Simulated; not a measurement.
# BN (zincblende type): how the settings move a relaxation

Aim: see which settings change the result for BN (zincblende type), by how much, and at what cost.

Computed with an electronic-structure code (reference: DFT, LDA, PAW with the program's default frozen-core files, scalar-relativistic, unless a step's input says otherwise).

### Step 1. Starting point

It takes space group F-43m (No. 216, cubic). Conventional cell: a = 4.309 Å, b = 4.309 Å, c = 4.309 Å, α = 90.00°, β = 90.00°, γ = 90.00°. Around B (site symmetry -43m) lie 4 N at 1.87 Å. N (site symmetry -43m) has 4 B at 1.87 Å as nearest neighbours.

Structure file:

```
CELL_PARAMETERS angstrom
0.00000 2.15443 2.15443
2.15443 0.00000 2.15443
2.15443 2.15443 0.00000
ATOMIC_POSITIONS crystal
B 0.00000 0.00000 0.00000
N 0.25000 0.25000 0.25000
```

### Step 2. The reference run

input.yaml reads:

```yaml
crystal:
  lattice:
    - [0.0, 2.15443469, 2.15443469]
    - [2.15443469, 0.0, 2.15443469]
    - [2.15443469, 2.15443469, 0.0]
  atoms:
    - { symbol: B, position: [0.0, 0.0, 0.0] }
    - { symbol: "N", position: [0.25, 0.25, 0.25] }
kpoints:
  mp_grid: { grid: [13, 13, 13] }
scf:
  occupations: { method: fermi_dirac, width: 0.02 }
hamiltonian:
  xc: lda
  pseudopotentials: { kind: paw }
output:
  forces: true
  stress: true
  write_density: true
  write_potential: true
  elf: true
  volumetric_format: npy
relax:
  f_tol: 0.005
  max_steps: 40
  cell: {}
```

Launch:

```
> dft run input.yaml --threads 2 --pin off --max-ram 4096MiB --backend cpu --events-out ev --progress --plain --runs-dir out
```

### Step 3. Changing settings: scf.algorithm direct_min, dispersion d4

input.yaml, as its differences from that of step 2:

```diff
@@ -12,2 +12,3 @@
   occupations: { method: fermi_dirac, width: 0.02 }
+  algorithm: direct_min
 hamiltonian:
@@ -15,2 +16,3 @@
   pseudopotentials: { kind: paw }
+  dispersion: d4
 output:
@@ -18,6 +20,2 @@
   stress: true
-  write_density: true
-  write_potential: true
-  elf: true
-  volumetric_format: npy
 relax:
```

What does the calculation give? Wanted: for each run, ending; energy change; pressure; gap; force.

As calculated:

```
                                       run     ending                                     energy change  pressure (GPa)  gap (eV)  force (eV/Å)  cycles   time
                                 reference  converged                                                 0             0.0      4.47          0.00      50  7.6 s
1: scf.algorithm direct_min, dispersion d4  converged  -245.9 meV/atom (offset of the dispersion model)             0.0      4.49          0.00      39   15 s
```

Times don't compare one to one where runs were asked for different outputs or read a saved state (see the inputs); cycles may leave out searches for a lower state.

**Reading.** The energy moves by -245.9 meV/atom, nearly all of it the dispersion term itself (-247.3 meV/atom); that offset belongs to the model and is no gain or loss of stability; the final volume goes from 11.48 to 11.31 Å³. The damping parameters are borrowed, as the log notes.

The gaps are Kohn-Sham values of a semilocal functional, not quasiparticle or optical gaps. Such gaps usually fall short of the measured ones.

**Sources of the measured values.**

The values concern zinc-blende BN, $F\bar{4}3m$. X-ray diffraction on micron-sized single crystals at 295 K and ambient pressure gives $a = 3.6152 \pm 0.0002$ Å [1]. Powder diffraction on material grown at high pressure and temperature gives $3.616 \pm 0.002$ Å [2], in agreement. Zero-point motion expands this light, stiff lattice by roughly 0.01 Å, and warming to room temperature adds much less, so a static calculation should come out smaller by about that amount.

Compression of single crystals in a diamond anvil cell at 295 K, fitted with the Vinet form, gives $B_0 = 395 \pm 2$ GPa and $B_0' = 3.62 \pm 0.05$ [1]. These uncertainties belong to the fit; the absolute accuracy depends mainly on the ruby pressure standard, here the H2005 scale [1]. Brillouin scattering, quoted from earlier work, gives $400 \pm 20$ GPa [1], a looser check that is independent of that scale. Zero-point motion softens the crystal, so the static bulk modulus is higher by a few percent.

The zone-centre TO mode lies at $1053.93 \pm 0.10$ cm$^{-1}$ at room temperature, a Raman value quoted from earlier work [1]. A mixed-phase film about 20 nm thick on diamond shows it near 1053 cm$^{-1}$ [3]. The TO mode Grüneisen parameter, averaged over isotherms from 300 to 723 K, is $1.257 \pm 0.005$ [1].

Two energies associated with LO phonons are not zone-centre frequencies. Electron energy loss without momentum resolution gives 143 meV at room temperature [4]. Phonon replicas of the PF-1 defect emission at 150 K are spaced by $141 \pm 6$ meV, assigned to the LO mode with the help of a calculated phonon density of states [4]. The usual zone-centre LO energy is near 160 meV, so both are better compared with the density of states.

X-ray absorption peaks, quoted from earlier work, lie at 194.5 and 198.0 eV for the B K-edge and at 406.0, 409.0 and 411.0 eV for the N K-edge [2]. Their separations test a core-hole calculation more directly than the absolute energies, which also depend on edge alignment.

Sources

[1] "Equation of state of cubic boron nitride at high pressures and temperatures" (2007, arXiv:cond-mat/0702656)
[2] "Cubic boron nitride: an experimental and theoretical ELNES study" (2001, arXiv:cond-mat/0101290)
[3] "Structural, optical, and thermal properties of BN thin films grown on diamond via pulsed laser deposition" (2023, arXiv:2305.13306)
[4] "Cubic BN optical gap and intragap optically active defects" (2018, arXiv:1806.11446)

Hardware for the timed runs behind this: 2 threads of Arm Neoverse V1. The hosts were shared, and the program was a development build.
